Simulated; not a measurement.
# H4BrN: a jump into a vacancy on the H sites, part 2 of 4

This session takes H4BrN and sets out to estimate the barrier for vacancy migration on the H sites.

DFT PBE+D3(BJ), scalar-relativistic, plane waves, PAW.

### Step 4. The atom set half-way, relaxed in that symmetry

Contents of input.yaml:

```yaml
crystal:
  lattice:
    - [-3.9895289041, 3.9895289041, 3.9895289041]
    - [3.9895289041, -3.9895289041, 3.9895289041]
    - [3.9895289041, 3.9895289041, -3.9895289041]
  atoms:
    - { symbol: H, position: [0.6507308553, 0.6507308553, 0.1507308553] }
    - { symbol: H, position: [0.6507308553, 0.1507308553, 0.6507308553] }
    - { symbol: H, position: [0.1507308553, 0.6507308553, 0.6507308553] }
    - { symbol: H, position: [0.8492691447, 0.5, 0.5] }
    - { symbol: H, position: [0.3492691447, 0.0, 0.5] }
    - { symbol: H, position: [0.3492691447, 0.5, 0.0] }
    - { symbol: H, position: [1.0, 0.0753654277, 0.0753654277] }
    - { symbol: H, position: [0.5, 0.5, 0.8492691447] }
    - { symbol: H, position: [0.0, 0.0, 0.8492691447] }
    - { symbol: H, position: [0.0, 0.5, 0.3492691447] }
    - { symbol: H, position: [0.5, 0.0, 0.3492691447] }
    - { symbol: H, position: [0.5, 0.8492691447, 0.5] }
    - { symbol: H, position: [0.0, 0.3492691447, 0.5] }
    - { symbol: H, position: [0.0, 0.8492691447, 0.0] }
    - { symbol: H, position: [0.5, 0.3492691447, 0.0] }
    - { symbol: Br, position: [0.5, 0.5, 0.5] }
    - { symbol: Br, position: [0.0, 0.0, 0.5] }
    - { symbol: Br, position: [0.0, 0.5, 0.0] }
    - { symbol: Br, position: [0.5, 0.0, 0.0] }
    - { symbol: "N", position: [0.5, 0.5, 0.0] }
    - { symbol: "N", position: [0.0, 0.0, 0.0] }
    - { symbol: "N", position: [0.0, 0.5, 0.5] }
    - { symbol: "N", position: [0.5, 0.0, 0.5] }
total_charge: -1
basis:
  ecutwfc: 420
kpoints:
  mp_grid: { grid: [4, 4, 4] }
hamiltonian:
  xc: pbe
  dispersion: d3bj
scf:
  occupations: { method: gaussian, width: 0.05 }
output:
  forces: true
  stress: true
  eigenvalues: true
relax:
  adjacent_minimum: "off"
  f_tol: 0.02
  max_steps: 60
  escape_saddle: false
```

Launch:

```bash
> dft run input.yaml --threads 4 --pin off --max-ram 9216MiB --backend cpu --events-out ev --progress --plain --runs-dir out
```

Standard output:

```text
Warning: output.stress: scf.convergence.dr2_threshold = 1e-7 eV (the SCF's general default) is looser than the 2.3e-9 eV advised for a printed stress (1e-10 eV for each atom of the cell: 23). What an SCF threshold leaves in a stress goes as its square root, and in the free energy as the threshold itself, and one threshold admits the most on a small cell: of the crystals measured, under no hybrid functional and no lock of the moments, on runs that ended without the residual-converged pass, on stresses that held no estimate of that error, the worst erred by over 100 MPa in a component at 1e-7 eV an atom and by under 5 at 1e-10. Every solve of this run answers to scf.convergence.dr2_threshold, and the tensor of one is reported: a single SCF on the reported geometry and on this run's grids (its basis.xc_grid and basis.ecutrho_ratio typed), with scf.convergence.dr2_threshold at 2.3e-9 eV or tighter, prints it and tightens no other solve. Else set scf.convergence.dr2_threshold to 2.3e-9 eV or tighter. The threshold is an SCF's pass mark: one that does not reach it within its budget of iterations ends unconverged, or closes short of it on a stop that the run arms, and scf.convergence.dr2_threshold's page says what that costs each kind of run
Warning: RAYON_NUM_THREADS=4 ignored (pool sized by the plan → 4); use --threads N
Engine: dft, aarch64-unknown-linux-gnu
Pseudopotentials: kind: paw
Pseudopotential: H, paw, valence charge 1, recommended cutoff 420 eV (normal), H.paw
Pseudopotential: Br, paw, valence charge 7, recommended cutoff 420 eV (normal), Br.paw
Pseudopotential: N, paw, valence charge 5, recommended cutoff 420 eV (normal), N.paw
Functional definition: PBE
  parameter kappa = 0.804
  parameter beta = 0.06672455060314922
  exchange = pbe_x(kappa = kappa, mu = beta*pi^2/3)
  correlation = pbe_c(beta = beta)
Crystal: 23 atoms, lattice volume = 253.995 Å³
Basis set: ecut = 420 eV, 4921 PW (Γ), exchange–correlation on 96×96×96 points (8 copies of the dense FFT grid, shifted against one another)
Bands: 55, of which v1, the nominal top of the filled ones, is band 32 counted from 1 (31 counted from 0)
Symmetry: 4 space group operations
Space group: Fmm2 (ITA 42), of the structure as read, at distance tolerance 6.3e-5 Å
k-points: 18 of 64 (time reversal used)
Non-local potential: H, projectors of the file, l = 0: 2, l = 1: 1
Non-local potential: Br, projectors of the file, l = 0: 2, l = 1: 2, l = 2: 2
Non-local potential: N, projectors of the file, l = 0: 2, l = 1: 2, l = 2: 1
PAW form: soft (Blöchl's): semilocal exchange-correlation on the pseudo side does not see the compensation charge
PAW one-centre angular grid: H, 110 points (default); XC on 64 Gauss nodes
PAW one-centre angular grid: Br, 110 points (default); XC on 64 Gauss nodes
PAW one-centre angular grid: N, 110 points (default); XC on 64 Gauss nodes
Initial density: superposition of atomic densities (neutral atoms scaled as one to the charged cell's electrons: chi_scale 0, normalization atom), corrected by the library's trained network
Initial wavefunctions: pseudopotential atomic-orbital guess
Functional: x = pbe(κ = 0.804, μ = 0.2195149727645171), c = pbe(β = 0.06672455060314922)
SCF iter   1: F=—  HF=-12913.449237 eV  |F-HF|=—  |Δ(HF+E_count)|=         —  Δρ=1.22e-1  dr2=2.82e1  ethr=1.77e-3  ⟨swp⟩=7.1  Hψ=5799  notcnv=0  defer=112
preconditioner: auto → LDOS  [metal: Δε(μ)=0.048 eV  Ē_g=13.426 eV  σ=0.050 eV  W_gap=0.49  n_scr=42 (ndim 8)  ℏωp=17.4 eV  f_vac=0.061  D(μ)=4.47/eV (n_scr^D=18)  β→1.0]
SCF iter   2: F=—  HF=-12906.070426 eV  |F-HF|=—  |Δ(HF+E_count)|=    7.38e0  Δρ=4.87e-2  dr2=4.24e0  ethr=1.77e-3  ⟨swp⟩=3.2  Hψ=2445  notcnv=0  defer=319
preconditioner: auto → Resta (q_TF=auto, 2.168 Å⁻¹)  ε∞=2.6  [insulator: Δε(μ)=0.435 eV  Ē_g=13.630 eV  σ=0.050 eV  W_gap=1.00  n_scr=42 (ndim 8)  ℏωp=17.4 eV  f_vac=0.023  D(μ)=0.00/eV (n_scr^D=0)  ε∞_Penn≈2.6  vacuum switching on, ρ_ref=1.3e-2 e/Å³  β→0.5]
SCF iter   3: F=—  HF=-12906.517999 eV  |F-HF|=—  |Δ(HF+E_count)|=   4.48e-1  Δρ=2.30e-2  dr2=8.96e-1  ethr=1.77e-3  ⟨swp⟩=3.4  Hψ=1954  notcnv=0  defer=308
SCF iter   4: F=—  HF=-12906.394218 eV  |F-HF|=—  |Δ(HF+E_count)|=   1.24e-1  Δρ=7.00e-3  dr2=7.44e-2  ethr=1.40e-3  ⟨swp⟩=2.4  Hψ=1792  notcnv=0  defer=308
SCF iter   5: F=—  HF=-12906.479586 eV  |F-HF|=—  |Δ(HF+E_count)|=   8.54e-2  Δρ=1.72e-3  dr2=5.44e-3  ethr=1.16e-4  ⟨swp⟩=2.0  Hψ=1780  notcnv=0  defer=308
SCF iter   6: F=—  HF=-12906.484446 eV  |F-HF|=—  |Δ(HF+E_count)|=   4.86e-3  Δρ=3.55e-4  dr2=3.08e-4  ethr=8.50e-6  ⟨swp⟩=2.0  Hψ=1267  notcnv=0  defer=308
SCF iter   7: F=—  HF=-12906.484661 eV  |F-HF|=—  |Δ(HF+E_count)|=   2.14e-4  Δρ=1.25e-4  dr2=2.99e-5  ethr=4.82e-7  ⟨swp⟩=2.0  Hψ=1240  notcnv=0  defer=308
SCF iter   8: F=-12906.484687 eV  HF=-12906.484686 eV  |F-HF|=1.33e-6  |Δ(HF+E_count)|=   2.55e-5  Δρ=2.06e-5  dr2=7.76e-7  ethr=1.56e-8  ⟨swp⟩=15.4  Hψ=7277  notcnv=0
SCF 1 converged in 8 iterations: F = -12906.484687 eV  dr2 = 7.76e-7
relax step   1: F+E_penalty+E_count = -12906.48468747 eV  Δ(F+E_penalty+E_count) = +0.000e0 eV  max|allowed force component| = 8.680e1 eV/Å  Δτ_max = 0.0000 Å  (8 SCF iters, dr2 threshold 1.00e-5 eV, accepted)
Initial density: handed on by an earlier stage of this run
Initial wavefunctions: those handed on with the density
SCF iter   1: F=—  HF=-12917.345814 eV  |F-HF|=—  |Δ(HF+E_count)|=         —  Δρ=3.93e-2  dr2=2.12e0  ethr=3.10e-3  ⟨swp⟩=4.6  Hψ=3086  notcnv=0  defer=89
preconditioner: auto → Resta (q_TF=auto, 2.168 Å⁻¹)  ε∞=2.7  [insulator: Δε(μ)=1.567 eV  Ē_g=13.811 eV  σ=0.050 eV  W_gap=1.00  n_scr=42 (ndim 8)  ℏωp=17.7 eV  f_vac=0.000  D(μ)=0.00/eV (n_scr^D=0)  ε∞_Penn≈2.7]
SCF iter   2: F=—  HF=-12916.819365 eV  |F-HF|=—  |Δ(HF+E_count)|=   5.26e-1  Δρ=1.61e-2  dr2=2.33e-1  ethr=3.10e-3  ⟨swp⟩=2.4  Hψ=1763  notcnv=0  defer=178
SCF iter   3: F=—  HF=-12916.790516 eV  |F-HF|=—  |Δ(HF+E_count)|=   2.88e-2  Δρ=4.47e-3  dr2=1.82e-2  ethr=3.63e-4  ⟨swp⟩=2.1  Hψ=1767  notcnv=0  defer=266
SCF iter   4: F=—  HF=-12916.790470 eV  |F-HF|=—  |Δ(HF+E_count)|=   4.58e-5  Δρ=7.81e-4  dr2=4.54e-4  ethr=2.85e-5  ⟨swp⟩=3.0  Hψ=1270  notcnv=0  defer=271
SCF iter   5: F=—  HF=-12916.790602 eV  |F-HF|=—  |Δ(HF+E_count)|=   1.32e-4  Δρ=7.09e-5  dr2=1.07e-5  ethr=7.10e-7  ⟨swp⟩=2.0  Hψ=1226  notcnv=0  defer=272
SCF iter   6: F=-12916.790606 eV  HF=-12916.790605 eV  |F-HF|=4.30e-7  |Δ(HF+E_count)|=   3.17e-6  Δρ=2.08e-5  dr2=1.10e-6  ethr=1.67e-8  ⟨swp⟩=12.8  Hψ=5486  notcnv=0
SCF 2 converged in 6 iterations: F = -12916.790606 eV  dr2 = 1.10e-6
relax step   2: F+E_penalty+E_count = -12916.79060561 eV  Δ(F+E_penalty+E_count) = -1.031e1 eV  max|allowed force component| = 2.936e0 eV/Å  Δτ_max = 0.1948 Å  (6 SCF iters, dr2 threshold 1.00e-4 eV, accepted)
iter 1 solved again at ethr=1.44e-4 eV; its pass at ethr=3.10e-3 eV (dr2=9.25e-2 eV) is discarded
SCF iter   1: F=—  HF=-12916.900222 eV  |F-HF|=—  |Δ(HF+E_count)|=         —  Δρ=8.67e-3  dr2=9.09e-2  ethr=1.44e-4  ⟨swp⟩=2.0  Hψ=3910  notcnv=0  defer=309
preconditioner: auto → Resta (q_TF=auto, 2.168 Å⁻¹)  ε∞=2.6  [insulator: Δε(μ)=2.227 eV  Ē_g=13.897 eV  σ=0.050 eV  W_gap=1.00  n_scr=42 (ndim 8)  ℏωp=17.7 eV  f_vac=0.000  D(μ)=0.00/eV (n_scr^D=0)  ε∞_Penn≈2.6]
SCF iter   2: F=—  HF=-12916.885659 eV  |F-HF|=—  |Δ(HF+E_count)|=   1.46e-2  Δρ=4.02e-3  dr2=1.62e-2  ethr=1.42e-4  ⟨swp⟩=2.0  Hψ=1265  notcnv=0  defer=309
SCF iter   3: F=—  HF=-12916.885193 eV  |F-HF|=—  |Δ(HF+E_count)|=   4.66e-4  Δρ=1.03e-3  dr2=1.58e-3  ethr=2.53e-5  ⟨swp⟩=2.0  Hψ=1644  notcnv=0  defer=309
SCF iter   4: F=—  HF=-12916.885161 eV  |F-HF|=—  |Δ(HF+E_count)|=   3.26e-5  Δρ=1.81e-4  dr2=6.50e-5  ethr=1.56e-7  ⟨swp⟩=13.1  Hψ=6882  notcnv=0
SCF iter   5: F=-12916.885202 eV  HF=-12916.885201 eV  |F-HF|=1.07e-6  |Δ(HF+E_count)|=   4.00e-5  Δρ=2.81e-5  dr2=2.08e-6  ethr=1.02e-7  ⟨swp⟩=6.9  Hψ=4045  notcnv=0
SCF 3 converged in 5 iterations: F = -12916.885202 eV  dr2 = 2.08e-6
relax step   3: F+E_penalty+E_count = -12916.88520173 eV  Δ(F+E_penalty+E_count) = -9.460e-2 eV  max|allowed force component| = 1.827e0 eV/Å  Δτ_max = 0.1942 Å  (5 SCF iters, dr2 threshold 1.00e-4 eV, accepted)
[... 6 lines left out ...]
relax step   4: F+E_penalty+E_count = -12916.93752629 eV  Δ(F+E_penalty+E_count) = -5.232e-2 eV  max|allowed force component| = 1.139e0 eV/Å  Δτ_max = 0.0800 Å  (4 SCF iters, dr2 threshold 1.00e-4 eV, accepted)
[... 7 lines left out ...]
relax step   5: F+E_penalty+E_count = -12916.96304362 eV  Δ(F+E_penalty+E_count) = -2.552e-2 eV  max|allowed force component| = 3.509e-1 eV/Å  Δτ_max = 0.0570 Å  (5 SCF iters, dr2 threshold 1.00e-4 eV, accepted)
[... 7 lines left out ...]
relax step   6: F+E_penalty+E_count = -12916.96751523 eV  Δ(F+E_penalty+E_count) = -4.472e-3 eV  max|allowed force component| = 1.285e-1 eV/Å  Δτ_max = 0.0236 Å  (5 SCF iters, dr2 threshold 1.17e-5 eV, accepted)
[... 7 lines left out ...]
relax step   7: F+E_penalty+E_count = -12916.96890530 eV  Δ(F+E_penalty+E_count) = -1.390e-3 eV  max|allowed force component| = 5.324e-2 eV/Å  Δτ_max = 0.0209 Å  (5 SCF iters, dr2 threshold 1.57e-6 eV, accepted)
SCF iter   1: F=—  HF=-12916.969264 eV  |F-HF|=—  |Δ(HF+E_count)|=         —  Δρ=8.23e-4  dr2=6.65e-4  ethr=8.79e-6  ⟨swp⟩=2.0  Hψ=1983  notcnv=0  defer=271
preconditioner: auto → Resta (q_TF=auto, 2.168 Å⁻¹)  ε∞=2.6  [insulator: Δε(μ)=2.315 eV  Ē_g=13.864 eV  σ=0.050 eV  W_gap=1.00  n_scr=42 (ndim 8)  ℏωp=17.7 eV  f_vac=0.000  D(μ)=0.00/eV (n_scr^D=0)  ε∞_Penn≈2.6]
SCF iter   2: F=—  HF=-12916.969184 eV  |F-HF|=—  |Δ(HF+E_count)|=   7.97e-5  Δρ=4.07e-4  dr2=1.51e-4  ethr=1.04e-6  ⟨swp⟩=2.0  Hψ=1305  notcnv=0  defer=271
SCF iter   3: F=—  HF=-12916.969188 eV  |F-HF|=—  |Δ(HF+E_count)|=   3.78e-6  Δρ=5.45e-5  dr2=6.10e-6  ethr=2.35e-7  ⟨swp⟩=2.0  Hψ=1211  notcnv=0  defer=271
SCF iter   4: F=—  HF=-12916.969058 eV  |F-HF|=—  |Δ(HF+E_count)|=   1.30e-4  Δρ=1.84e-5  dr2=9.02e-7  ethr=9.53e-9  ⟨swp⟩=2.0  Hψ=1247  notcnv=0  defer=271
SCF iter   5: F=—  HF=-12916.969058 eV  |F-HF|=—  |Δ(HF+E_count)|=   2.66e-7  Δρ=5.67e-6  dr2=1.14e-7  ethr=1.41e-9  ⟨swp⟩=2.0  Hψ=1211  notcnv=0  defer=271
SCF iter   6: F=-12916.969058 eV  HF=-12916.969058 eV  |F-HF|=5.64e-11  |Δ(HF+E_count)|=   7.74e-8  Δρ=2.22e-6  dr2=1.19e-8  ethr=1.56e-10  ⟨swp⟩=11.0  Hψ=4772  notcnv=0
SCF 8 converged in 6 iterations: F = -12916.969058 eV  dr2 = 1.19e-8
relax step   8: F+E_penalty+E_count = -12916.96905833 eV  Δ(F+E_penalty+E_count) = -1.530e-4 eV  max|allowed force component| = 1.760e-2 eV/Å  Δτ_max = 0.0062 Å  (6 SCF iters, accepted)
SCF converged after 6 iterations
Free energy (F): -12916.969058 eV
Harris-Foulkes:  -12916.969058 eV  (|F-HF|=5.64e-11)
Internal energy: -12916.969058 eV  (E = F + TS)
E sigma→0 (E₀):  -12916.969058 eV
Fermi energy:    3.957547 eV
--- Per-component energies (eV) ---
  E_band       = -357.465603
  E_kinetic    = 1280.489984
  E_local      = -2512.080875  (includes V_loc(G=0)·N_el)
  E_nonlocal   = 491.942456
  E_hartree    = 710.127357
  E_xc         = -1438.891192
  E_vxc        = -900.734907  (∫ρ·V_xc dr)
  E_paw        = -9507.685694  (= ΣΔE_a)
  E_vpaw       = -137.319275  (= ΣTr[D̂ρ^β])
  E_aug_tail   = -0.018211  (compensation charges beyond the density's cutoff)
  E_ewald      = -1938.907441
  E_disp       = -1.945443  (pairwise vdW)
  E_smearing   = -0.000000  (= −TS)
  E_closure    = 0.000000  (closes the sum)
  E_deformation_potential = -7.897773  (in the stress; not in F)
  Σ components = -12916.969058   (vs F -12916.969058, Δ=0.00e0)
--- Forces (eV/Å), atoms counted from 1 ---
  atom   1  H     -0.00379415    -0.00276190    -0.00393160
  atom   2  H     -0.00379415    -0.00393160    -0.00276190
  atom   3  H      0.00483627     0.00546922     0.00546922
  atom   4  H      0.00483627    -0.00546922    -0.00546922
  atom   5  H     -0.00379415     0.00393160     0.00276190
  atom   6  H     -0.00379415     0.00276190     0.00393160
  atom   7  H     -0.01759969     0.00000000     0.00000000
  atom   8  H      0.00090758     0.00089584    -0.00179972
  atom   9  H      0.00417090     0.00863868    -0.00863868
  atom  10  H      0.00669184     0.00634159    -0.00634159
  atom  11  H      0.00090758     0.00179972    -0.00089584
  atom  12  H      0.00090758    -0.00179972     0.00089584
  atom  13  H      0.00669184    -0.00634159     0.00634159
  atom  14  H      0.00417090    -0.00863868     0.00863868
  atom  15  H      0.00090758    -0.00089584     0.00179972
  atom  16  Br    -0.00277375     0.00215375     0.00215375
  atom  17  Br    -0.00174961     0.00091665    -0.00091665
  atom  18  Br    -0.00174961    -0.00091665     0.00091665
  atom  19  Br    -0.00277375    -0.00215375    -0.00215375
  atom  20  N      0.00541444    -0.00000000     0.00000000
  atom  21  N      0.01088112    -0.00000000     0.00000000
  atom  22  N     -0.01491423    -0.00000000     0.00000000
  atom  23  N      0.00541444     0.00000000     0.00000000
  max |Σ_I F_I| component: 1.13e-6 eV/Å
--- Stress (GPa, compression-positive) ---
        0.294372       0.000000      -0.000000
        0.000000      -0.299224       0.559795
        0.000000       0.559795      -0.299224
  P = ⅓ Tr σ = -0.1014 GPa (-1.014 kbar)
--- Band table (eV; the first three rows and the last of 18) ---
  k-point 0: bands = ["-17.5470", "-17.4358", "-17.3982", "-13.2506", "-11.7995", "-11.7528", "-11.4687", "-11.4186", "-7.2217", "-7.1786", "-7.1444", "-7.1050", "-7.0583", "-7.0524", "-6.6893", "-6.6555", "-6.6332", "-4.4563", "-4.4096", "-0.3757", "-0.3082", "-0.2030", "-0.0708", "0.0142", "0.0250", "0.7121", "0.7427", "0.8300", "0.8752", "0.9270", "1.3226", "2.8009", "5.1142", "6.3568", "6.4613", "7.4136", "7.4306", "7.5102", "7.5350", "8.0149", "8.1118", "8.6649", "8.6733", "8.7202", "9.5271", "9.6307", "9.6355", "11.0941", "11.5638", "11.5819", "11.6201", "11.6999", "12.1492", "12.3230", "12.5478"]
  k-point 1: bands = ["-17.5345", "-17.4358", "-17.4074", "-13.2413", "-11.8209", "-11.7869", "-11.4800", "-11.4480", "-7.1530", "-7.1080", "-7.0672", "-7.0595", "-7.0079", "-6.9818", "-6.7307", "-6.6778", "-6.6623", "-4.4475", "-4.3654", "-0.4109", "-0.3737", "-0.2736", "-0.1069", "-0.0236", "0.0239", "0.3945", "0.5271", "0.6502", "0.7377", "0.8166", "1.1174", "2.6526", "5.8298", "6.7952", "6.8980", "7.7040", "7.8857", "7.9789", "8.0989", "8.4948", "8.6026", "8.8324", "8.8892", "9.1267", "9.5678", "9.5910", "9.9567", "10.7817", "11.1257", "11.1880", "11.2294", "11.5330", "11.6944", "12.0191", "12.1268"]
  k-point 2: bands = ["-17.5200", "-17.4328", "-17.4211", "-13.2315", "-11.8409", "-11.8244", "-11.4903", "-11.4747", "-7.0885", "-7.0613", "-7.0135", "-6.9475", "-6.9223", "-6.8871", "-6.7863", "-6.7712", "-6.6748", "-4.4551", "-4.2993", "-0.4985", "-0.4788", "-0.3976", "-0.0626", "-0.0320", "0.0857", "0.2665", "0.3596", "0.3812", "0.4032", "0.8032", "0.9351", "2.5293", "6.7997", "6.9753", "7.3660", "8.2606", "8.4409", "8.4939", "8.7615", "8.9792", "9.1294", "9.3263", "9.4097", "9.5262", "9.9249", "10.0059", "10.0748", "10.1906", "10.3577", "10.4131", "10.7324", "10.8575", "10.9996", "11.7171", "11.8188"]
  k-point 17: bands = ["-17.5177", "-17.4557", "-17.3912", "-13.2023", "-11.9633", "-11.8625", "-11.6232", "-11.3573", "-7.0071", "-7.0036", "-6.9978", "-6.8774", "-6.8265", "-6.8219", "-6.6997", "-6.6922", "-6.6598", "-4.2844", "-4.2583", "-1.1260", "-1.0723", "-0.6637", "-0.5396", "-0.5320", "-0.3556", "0.5145", "0.6348", "0.6802", "0.7562", "0.9259", "1.1361", "2.0455", "7.8979", "8.0074", "8.1193", "8.8359", "8.9203", "8.9528", "9.1543", "9.3642", "9.5868", "9.6433", "9.8242", "9.9786", "10.1436", "10.2301", "10.2640", "10.3151", "10.3584", "10.7590", "10.8063", "10.9794", "11.0118", "11.0728", "11.1017"]
--- Relaxed structure (8 steps of the walk, 8 accepted, 0 SCFs on fresh bases) ---
  F+E_penalty+E_count = -12916.96905833 eV   max|allowed force component| = 1.760e-2 eV/Å
  atoms:
    - { symbol: H, position: [0.650937094366636, 0.6468023132393419, 0.14363183188078846] }
    - { symbol: H, position: [0.650937094366636, 0.14363183188078846, 0.6468023132393419] }
    - { symbol: H, position: [0.15138660102221452, 0.6611598479340771, 0.6611598479340771] }
    - { symbol: H, position: [0.8486133989777855, 0.5097732469118627, 0.5097732469118627] }
    - { symbol: H, position: [0.34906290563336395, -0.004134781127294124, 0.4926947375141524] }
    - { symbol: H, position: [0.34906290563336395, 0.4926947375141524, -0.004134781127294124] }
    - { symbol: H, position: [1.0, 0.11245307546702976, 0.11245307546702976] }
    - { symbol: H, position: [0.5012087114166844, 0.4969555057548271, 0.8443338283285413] }
    - { symbol: H, position: [0.0, 0.0018529064610756096, 0.8471158246405681] }
    - { symbol: H, position: [0.0, 0.5074775861502316, 0.35790511625604143] }
    - { symbol: H, position: [0.4987912885833155, -0.004253205661857301, 0.34312511691185676] }
    - { symbol: H, position: [0.5012087114166844, 0.8443338283285413, 0.4969555057548271] }
    - { symbol: H, position: [0.0, 0.35790511625604143, 0.5074775861502316] }
    - { symbol: H, position: [0.0, 0.8471158246405681, 0.0018529064610756096] }
    - { symbol: H, position: [0.4987912885833155, 0.34312511691185676, -0.004253205661857315] }
    - { symbol: Br, position: [0.5043821306954699, 0.5023286762943633, 0.5023286762943633] }
    - { symbol: Br, position: [0.0, 0.0004999039431617669, 0.4816021931025718] }
    - { symbol: Br, position: [0.0, 0.4816021931025718, 0.0004999039431617669] }
    - { symbol: Br, position: [0.49561786930452995, -0.0020534544011067413, -0.0020534544011067413] }
    - { symbol: N, position: [0.5, 0.49447329769840986, -0.005526702301590131] }
    - { symbol: N, position: [-1.8609786014377805e-20, -0.012921354719890886, -0.012921354719890886] }
    - { symbol: N, position: [-1.8609786014202076e-20, 0.5093390621228377, 0.5093390621228377] }
    - { symbol: N, position: [0.5, -0.005526702301590131, 0.49447329769840986] }
```

Wall time 49 s (4 threads of Arm Neoverse V2, shared host); peak memory 0.7 GiB.

Step by step:

| step | energy from step 1 (eV/cell) | largest force component (eV/Å) |
| --- | --- | --- |
| 1 | 0.0000 | 86.8034 |
| 2 | -10.3059 | 2.9358 |
| 3 | -10.4005 | 1.8270 |
| 4 | -10.4528 | 1.1389 |
| 5 | -10.4784 | 0.3509 |
| 6 | -10.4828 | 0.1285 |
| 7 | -10.4842 | 0.0532 |
| 8 | -10.4844 | 0.0176 |

Step 1 is the start.

(Continued in part 3 of 4.)
